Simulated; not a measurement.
# TlI: two normal modes frozen in, part 2 of 2

How does the energy of TlI (Pm-3m, No. 221; 4 atoms in the cell) change over two coordinates at once? A grid of runs gives the map.

DFT PBE+D3(BJ), scalar-relativistic, plane waves, PAW. Earlier steps stand in the parts before.

## 10. Point (−0.571 Å, −0.151 Å)

File input.yaml:

```yaml
crystal:
  lattice:
    - [4.1958944243, 0.0, 0.0]
    - [0.0, 4.1958944243, 0.0]
    - [0.0, 0.0, 8.3917888486]
  atoms:
    - { symbol: Tl, position: [-0.1360854069, 0.0, -0.0179937797] }
    - { symbol: Tl, position: [0.1360854069, 0.0, 0.5179937797] }
    - { symbol: I, position: [0.5, 0.5, 0.25] }
    - { symbol: I, position: [0.5, 0.5, 0.75] }
basis:
  ecutwfc: 420
kpoints:
  mp_grid: { grid: [6, 6, 4] }
hamiltonian:
  xc: pbe
  dispersion: d3bj
scf:
  occupations: { method: gaussian, width: 0.05 }
output:
  forces: true
  stress: true
  eigenvalues: true
```

Command:

```bash
> dft run input.yaml --threads 1 --pin off --max-ram 2048MiB --backend cpu --events-out ev --progress --plain --runs-dir out
```

The log of the run (excerpt; [...] marks lines left out):

```text
Warning: RAYON_NUM_THREADS=1 ignored (pool sized by the plan → 1); use --threads N
[...]
Pseudopotentials: kind: paw
Pseudopotential: Tl, paw, valence charge 13, recommended cutoff 420 eV (normal), Tl.paw
Pseudopotential: I, paw, valence charge 17, recommended cutoff 420 eV (normal), I.paw
Functional definition: PBE
[...]
Crystal: 4 atoms, lattice volume = 147.742 Å³
Basis set: ecut = 420 eV, 2841 PW (Γ), exchange–correlation on 60×60×120 points (8 copies of the dense FFT grid, shifted against one another)
Bands: 36, of which v1, the nominal top of the filled ones, is band 30 counted from 1 (29 counted from 0)
Symmetry: 4 space group operations
Space group: P2/m (ITA 10), of the structure as read, at distance tolerance 5.3e-5 Å
k-points: 56 of 144
[...]
SCF iter   1: F=—  HF=-37917.610392 eV  |F-HF|=—  |Δ(HF+E_count)|=         —  Δρ=9.98e-4  dr2=2.79e-3  ethr=1.77e-3  ⟨swp⟩=8.3  Hψ=8934  notcnv=0
[...]
SCF iter   6: F=-37917.607058 eV  HF=-37917.607058 eV  |F-HF|=8.80e-10  |Δ(HF+E_count)|=   2.25e-7  Δρ=3.66e-6  dr2=3.55e-8  ethr=1.67e-10  ⟨swp⟩=8.5  Hψ=8538  notcnv=0
[...]
SCF converged after 6 iterations
Free energy (F): -37917.607058 eV
[...]
E sigma→0 (E₀):  -37917.607058 eV
Fermi energy:    7.050036 eV
[...]
--- Forces (eV/Å), atoms counted from 1 ---
  atom   1  Tl     0.38471915     0.00000000     0.51456741
  atom   2  Tl    -0.38471915     0.00000000    -0.51456741
  atom   3  I      0.00000000     0.00000000     0.00000000
  atom   4  I      0.00000000     0.00000000     0.00000000
[...]
--- Stress (GPa, compression-positive) ---
        1.210557       0.000000       0.952279
        0.000000       1.856619       0.000000
        0.952279       0.000000       1.287747
  P = ⅓ Tr σ = 1.4516 GPa (14.516 kbar)
--- Band table (eV; the first three rows and the last of 56) ---
[...]
```

It took 15 s on 1 thread of Arm Neoverse V1, shared host; peak memory 0.5 GiB.

On the map this point reads 239 meV.

## 11. The run at (−0.285 Å, 0.000 Å)

input.yaml, as its differences from that of step 10:

```diff
@@ -6,4 +6,4 @@
   atoms:
-    - { symbol: Tl, position: [-0.1360854069, 0.0, -0.0179937797] }
-    - { symbol: Tl, position: [0.1360854069, 0.0, 0.5179937797] }
+    - { symbol: Tl, position: [-0.0680427034, 0.0, 0.0] }
+    - { symbol: Tl, position: [0.0680427034, 0.0, 0.5] }
     - { symbol: I, position: [0.5, 0.5, 0.25] }
```

Command:

```bash
> dft run input.yaml --threads 1 --pin off --max-ram 2048MiB --backend cpu --events-out ev --progress --plain --runs-dir out
```

The log of the run (excerpt; [...] marks lines left out):

```text
[...]
SCF converged after 6 iterations
Free energy (F): -37917.813803 eV
[...]
E sigma→0 (E₀):  -37917.813803 eV
Fermi energy:    7.039160 eV
[...]
--- Forces (eV/Å), atoms counted from 1 ---
  atom   1  Tl     0.12301653     0.00000000     0.00000000
  atom   2  Tl    -0.12301653     0.00000000     0.00000000
  atom   3  I     -0.00000000     0.00000000     0.00000000
  atom   4  I      0.00000000     0.00000000     0.00000000
[...]
--- Stress (GPa, compression-positive) ---
        0.269659       0.000000       0.000000
        0.000000       0.329375       0.000000
        0.000000       0.000000       0.237681
  P = ⅓ Tr σ = 0.2789 GPa (2.789 kbar)
--- Band table (eV; the first three rows and the last of 48) ---
[...]
```

It took 12 s on 1 thread of Arm Neoverse V1, shared host; peak memory 0.48 GiB.

Energy on the map's scale: 32 meV.

## 12. Point (−0.428 Å, 0.000 Å)

input.yaml, as its differences from that of step 11:

```diff
@@ -6,4 +6,4 @@
   atoms:
-    - { symbol: Tl, position: [-0.0680427034, 0.0, 0.0] }
-    - { symbol: Tl, position: [0.0680427034, 0.0, 0.5] }
+    - { symbol: Tl, position: [-0.1020521388, 0.0, 0.0] }
+    - { symbol: Tl, position: [0.1020521388, 0.0, 0.5] }
     - { symbol: I, position: [0.5, 0.5, 0.25] }
```

Command:

```bash
> dft run input.yaml --threads 1 --pin off --max-ram 2048MiB --backend cpu --events-out ev --progress --plain --runs-dir out
```

The log of the run (excerpt; [...] marks lines left out):

```text
Warning: RAYON_NUM_THREADS=1 ignored (pool sized by the plan → 1); use --threads N
[...]
[... 4 set-up lines as earlier in the session ...]
[...]
Crystal: 4 atoms, lattice volume = 147.742 Å³
Basis set: ecut = 420 eV, 2841 PW (Γ), exchange–correlation on 60×60×120 points (8 copies of the dense FFT grid, shifted against one another)
Bands: 36, of which v1, the nominal top of the filled ones, is band 30 counted from 1 (29 counted from 0)
[... 2 set-up lines as earlier in the session ...]
k-points: 48 of 144
[...]
SCF iter   1: F=—  HF=-37917.768445 eV  |F-HF|=—  |Δ(HF+E_count)|=         —  Δρ=8.32e-4  dr2=1.95e-3  ethr=1.77e-3  ⟨swp⟩=8.3  Hψ=7448  notcnv=0
[...]
SCF iter   6: F=-37917.765559 eV  HF=-37917.765559 eV  |F-HF|=6.81e-9  |Δ(HF+E_count)|=   1.13e-7  Δρ=2.15e-6  dr2=8.83e-9  ethr=1.67e-10  ⟨swp⟩=8.6  Hψ=7284  notcnv=0
[...]
SCF converged after 6 iterations
Free energy (F): -37917.765559 eV
[...]
E sigma→0 (E₀):  -37917.765559 eV
Fermi energy:    7.057393 eV
[...]
--- Forces (eV/Å), atoms counted from 1 ---
  atom   1  Tl     0.22037297     0.00000000     0.00000000
  atom   2  Tl    -0.22037297     0.00000000     0.00000000
  atom   3  I      0.00000000     0.00000000     0.00000000
  atom   4  I     -0.00000000     0.00000000     0.00000000
[...]
--- Stress (GPa, compression-positive) ---
        0.607589       0.000000       0.000000
        0.000000       0.819345       0.000000
        0.000000       0.000000       0.648156
  P = ⅓ Tr σ = 0.6917 GPa (6.917 kbar)
--- Band table (eV; the first three rows and the last of 48) ---
[...]
```

It took 12 s on 1 thread of Arm Neoverse V1, shared host; peak memory 0.48 GiB.

That is 80 meV from the zero.

## 13. The run at (−0.143 Å, −0.151 Å)

input.yaml, as its differences from that of step 12:

```diff
@@ -6,4 +6,4 @@
   atoms:
-    - { symbol: Tl, position: [-0.1020521388, 0.0, 0.0] }
-    - { symbol: Tl, position: [0.1020521388, 0.0, 0.5] }
+    - { symbol: Tl, position: [-0.0340094353, 0.0, -0.0179937797] }
+    - { symbol: Tl, position: [0.0340094353, 0.0, 0.5179937797] }
     - { symbol: I, position: [0.5, 0.5, 0.25] }
@@ -23 +23,5 @@
   eigenvalues: true
+  write_density: true
+  write_potential: true
+  elf: true
+  volumetric_format: npy
```

Command:

```bash
> dft run input.yaml --threads 1 --pin off --max-ram 2048MiB --backend cpu --events-out ev --progress --plain --runs-dir out
```

The log of the run (excerpt; [...] marks lines left out):

```text
[...]
SCF converged after 6 iterations
Free energy (F): -37917.777549 eV
[...]
E sigma→0 (E₀):  -37917.777549 eV
Fermi energy:    7.036784 eV
[...]
--- Forces (eV/Å), atoms counted from 1 ---
  atom   1  Tl     0.06032992     0.00000000     0.40407058
  atom   2  Tl    -0.06032992     0.00000000    -0.40407058
  atom   3  I      0.00000000     0.00000000     0.00000000
  atom   4  I      0.00000000     0.00000000     0.00000000
[...]
--- Stress (GPa, compression-positive) ---
        0.231854       0.000000       0.231029
        0.000000       0.245809       0.000000
        0.231029       0.000000       0.006689
  P = ⅓ Tr σ = 0.1615 GPa (1.615 kbar)
--- Band table (eV; the first three rows and the last of 56) ---
[...]
```

Wall time 21 s (1 thread of Arm Neoverse V1, shared host); peak memory 0.49 GiB.

Density in a lattice plane of the grid's cell (edges 4.20 and 8.39 Å, at 0.000 of the third edge), which holds Tl.

Values in e/Å³, 12 rows by 6 columns:
```
3.40 0.71 0.06 0.03 0.15 1.67
0.24 0.10 0.04 0.04 0.06 0.16
0.04 0.04 0.04 0.06 0.04 0.04
0.24 0.16 0.06 0.04 0.04 0.10
3.40 1.67 0.15 0.03 0.06 0.71
7.62 3.30 0.22 0.03 0.08 1.29
1.25 0.67 0.09 0.03 0.05 0.32
0.07 0.06 0.04 0.03 0.03 0.04
0.02 0.02 0.03 0.06 0.03 0.02
0.07 0.04 0.03 0.03 0.04 0.06
1.25 0.32 0.05 0.03 0.09 0.67
7.62 1.29 0.08 0.03 0.22 3.30
```
Columns run along the first of these edges and rows up along the second, over one cell in 6 and 12 even steps from the bottom left corner. Atoms in the plane (fractional): Tl at (0.97, 0.98), Tl at (0.03, 0.52).

ELF in the same plane.

Ten even steps from ' ' (0.01) to '@' (0.44):
```
  ==@@%%==    ::##@@++  
##@@@@**::    ..++%%@@%%
%%%%**::        ..==##%%
==--..            ..::==
            ..          
====::..            ..--
%%%%##==..        ::**%%
##%%@@%%++..    ::**@@@@
    ++@@##::    ==%%@@==
    ==@@##--    ++%%@@--
++++@@@@**::    --##@@%%
@@@@%%**::      ..==##%%
****==::          ..--++
....                    
            ..          
..                    ..
**++--..          ::==**
@@%%##==..      ::**%%@@
++%%@@##--    ::**@@@@++
  --@@%%++    --##@@==  
```
Columns run along the first of these edges and rows up along the second, over one cell in 12 and 20 even steps from the bottom left corner. Atoms in the plane (fractional): Tl at (0.97, 0.98), Tl at (0.03, 0.52).

Both are smooth fields of the valence electrons: close to the nuclei they are not physical.

Outside the cores ELF peaks at 0.77 beside I, off the lines to its neighbours, 1.3 Å from I.

On the map this point reads 68 meV.

## 14. Point (−0.428 Å, −0.151 Å)

File input.yaml:

```yaml
crystal:
  lattice:
    - [4.1958944243, 0.0, 0.0]
    - [0.0, 4.1958944243, 0.0]
    - [0.0, 0.0, 8.3917888486]
  atoms:
    - { symbol: Tl, position: [-0.1020521388, 0.0, -0.0179937797] }
    - { symbol: Tl, position: [0.1020521388, 0.0, 0.5179937797] }
    - { symbol: I, position: [0.5, 0.5, 0.25] }
    - { symbol: I, position: [0.5, 0.5, 0.75] }
basis:
  ecutwfc: 420
kpoints:
  mp_grid: { grid: [6, 6, 4] }
hamiltonian:
  xc: pbe
  dispersion: d3bj
scf:
  occupations: { method: gaussian, width: 0.05 }
output:
  forces: true
  stress: true
  eigenvalues: true
```

Command:

```bash
> dft run input.yaml --threads 1 --pin off --max-ram 2048MiB --backend cpu --events-out ev --progress --plain --runs-dir out
```

The log of the run (excerpt; [...] marks lines left out):

```text
[...]
SCF converged after 6 iterations
Free energy (F): -37917.696113 eV
[...]
E sigma→0 (E₀):  -37917.696113 eV
Fermi energy:    7.017984 eV
[...]
--- Forces (eV/Å), atoms counted from 1 ---
  atom   1  Tl     0.24437389     0.00000000     0.45988338
  atom   2  Tl    -0.24437389     0.00000000    -0.45988338
  atom   3  I      0.00000000     0.00000000     0.00000000
  atom   4  I      0.00000000     0.00000000     0.00000000
[...]
--- Stress (GPa, compression-positive) ---
        0.817125       0.000000       0.708260
        0.000000       1.076370       0.000000
        0.708260       0.000000       0.638045
  P = ⅓ Tr σ = 0.8438 GPa (8.438 kbar)
--- Band table (eV; the first three rows and the last of 56) ---
[...]
```

Run time: 14 s. Hardware: 1 thread of Arm Neoverse V1, shared host; peak memory 0.5 GiB.

On the map this point reads 150 meV.

## 15. Point (−0.143 Å, 0.000 Å)

input.yaml, as its differences from that of step 14:

```diff
@@ -6,4 +6,4 @@
   atoms:
-    - { symbol: Tl, position: [-0.1020521388, 0.0, -0.0179937797] }
-    - { symbol: Tl, position: [0.1020521388, 0.0, 0.5179937797] }
+    - { symbol: Tl, position: [-0.0340094353, 0.0, 0.0] }
+    - { symbol: Tl, position: [0.0340094353, 0.0, 0.5] }
     - { symbol: I, position: [0.5, 0.5, 0.25] }
```

Command:

```bash
> dft run input.yaml --threads 1 --pin off --max-ram 2048MiB --backend cpu --events-out ev --progress --plain --runs-dir out
```

The log of the run (excerpt; [...] marks lines left out):

```text
Warning: RAYON_NUM_THREADS=1 ignored (pool sized by the plan → 1); use --threads N
[...]
[... 4 set-up lines as earlier in the session ...]
[...]
Crystal: 4 atoms, lattice volume = 147.742 Å³
Basis set: ecut = 420 eV, 2841 PW (Γ), exchange–correlation on 60×60×120 points (8 copies of the dense FFT grid, shifted against one another)
Bands: 36, of which v1, the nominal top of the filled ones, is band 30 counted from 1 (29 counted from 0)
[... 2 set-up lines as earlier in the session ...]
k-points: 48 of 144
[...]
SCF iter   1: F=—  HF=-37917.841157 eV  |F-HF|=—  |Δ(HF+E_count)|=         —  Δρ=6.26e-4  dr2=1.01e-3  ethr=1.77e-3  ⟨swp⟩=8.3  Hψ=7352  notcnv=0  defer=5
[...]
SCF iter   6: F=-37917.838471 eV  HF=-37917.838470 eV  |F-HF|=2.41e-9  |Δ(HF+E_count)|=   3.56e-8  Δρ=1.77e-6  dr2=4.00e-9  ethr=1.67e-10  ⟨swp⟩=9.5  Hψ=7655  notcnv=0
[...]
SCF converged after 6 iterations
Free energy (F): -37917.838471 eV
[...]
E sigma→0 (E₀):  -37917.838471 eV
Fermi energy:    7.039005 eV
[...]
--- Forces (eV/Å), atoms counted from 1 ---
  atom   1  Tl     0.05356931     0.00000000     0.00000000
  atom   2  Tl    -0.05356931     0.00000000     0.00000000
  atom   3  I      0.00000000     0.00000000     0.00000000
  atom   4  I      0.00000000     0.00000000    -0.00000000
[...]
--- Stress (GPa, compression-positive) ---
        0.044495       0.000000       0.000000
        0.000000       0.054011       0.000000
        0.000000       0.000000       0.020885
  P = ⅓ Tr σ = 0.0398 GPa (0.398 kbar)
--- Band table (eV; the first three rows and the last of 48) ---
[...]
```

It took 13 s on 1 thread of Arm Neoverse V1, shared host; peak memory 0.48 GiB.

On the map this point reads 7 meV.

## 16. Energy over the grid

25 points were computed, 56 more follow by symmetry. Energies in meV, from the relaxed high-symmetry cell:

| amplitude of mode 11 (59 cm⁻¹), largest displacement (Å) ↓, amplitude of mode 4 (22 cm⁻¹), largest displacement (Å) → | −0.571 | −0.428 | −0.285 | −0.143 | 0.000 | 0.143 | 0.285 | 0.428 | 0.571 |
| --- | --- | --- | --- | --- | --- | --- | --- | --- | --- |
| 0.151 | 239 | 150 | 96 | 68 | 60 | 68 | 96 | 150 | 239 |
| 0.113 | 205 | 119 | 68 | 42 | 34 | 42 | 68 | 119 | 205 |
| 0.075 | 181 | 98 | 48 | 23 | 15 | 23 | 48 | 98 | 181 |
| 0.038 | 166 | 85 | 36 | 11 | 4 | 11 | 36 | 85 | 166 |
| 0.000 | 161 | 80 | 32 | 7 | 0 | 7 | 32 | 80 | 161 |
| −0.038 | 166 | 85 | 36 | 11 | 4 | 11 | 36 | 85 | 166 |
| −0.075 | 181 | 98 | 48 | 23 | 15 | 23 | 48 | 98 | 181 |
| −0.113 | 205 | 119 | 68 | 42 | 34 | 42 | 68 | 119 | 205 |
| −0.151 | 239 | 150 | 96 | 68 | 60 | 68 | 96 | 150 | 239 |

The pressure (GPa) at each point:

```csv
"amplitude of mode 11 (59 cm⁻¹), largest displacement (Å) ↓, amplitude of mode 4 (22 cm⁻¹), largest displacement (Å) →",−0.571,−0.428,−0.285,−0.143,0.000,0.143,0.285,0.428,0.571
0.151,1.45,0.84,0.41,0.16,0.08,0.16,0.41,0.84,1.45
0.113,1.38,0.78,0.35,0.11,0.03,0.11,0.35,0.78,1.38
0.075,1.32,0.73,0.31,0.07,−0.01,0.07,0.31,0.73,1.32
0.038,1.29,0.70,0.29,0.05,−0.03,0.05,0.29,0.70,1.29
0.000,1.28,0.69,0.28,0.04,−0.04,0.04,0.28,0.69,1.28
−0.038,1.29,0.70,0.29,0.05,−0.03,0.05,0.29,0.70,1.29
−0.075,1.32,0.73,0.31,0.07,−0.01,0.07,0.31,0.73,1.32
−0.113,1.38,0.78,0.35,0.11,0.03,0.11,0.35,0.78,1.38
−0.151,1.45,0.84,0.41,0.16,0.08,0.16,0.41,0.84,1.45
```

## 17. What came out

The summary covers parts 1 to 2. Changes of volume or cell count from the first structure of part 1.

| quantity | value |
| --- | --- |
| relaxed cell | a = 4.196 Å, b = 4.196 Å, c = 4.196 Å, α = 90.00°, β = 90.00°, γ = 90.00° |
| space group (0.01 Å) | Pm-3m (No. 221) |
| volume | 36.94 Å³/atom |
| lowest point | (0.000 Å, 0.000 Å), 0 meV |
| highest computed point | (−0.571 Å, −0.151 Å), 239 meV above the lowest |
| modes | 12 from 0 to 82 cm⁻¹ |
| pressure (GPa) | −0.04 at (0.000 Å, 0.000 Å) to 1.45 at (−0.571 Å, −0.151 Å); −0.04 at the lowest point |
| time for all points | 5.6 min on 1 thread, shared host |

**Reading.** The volume hardly moved (-0.2 %). No mode of this cell is imaginary beyond 10 cm⁻¹; other wave vectors were not probed. The lowest computed point is at (0.000 Å, 0.000 Å), which is the relaxed high-symmetry cell itself. The grid shows no other well, apart from its symmetry copies. The highest computed point, (−0.571 Å, −0.151 Å), lies 239 meV above the lowest. Round the minimum the two coordinates are nearly uncoupled. A rigid map gives upper bounds: relaxing the other coordinates can only lower a point. These runs have no spin-orbit coupling; with I, Tl it would split and shift bands.
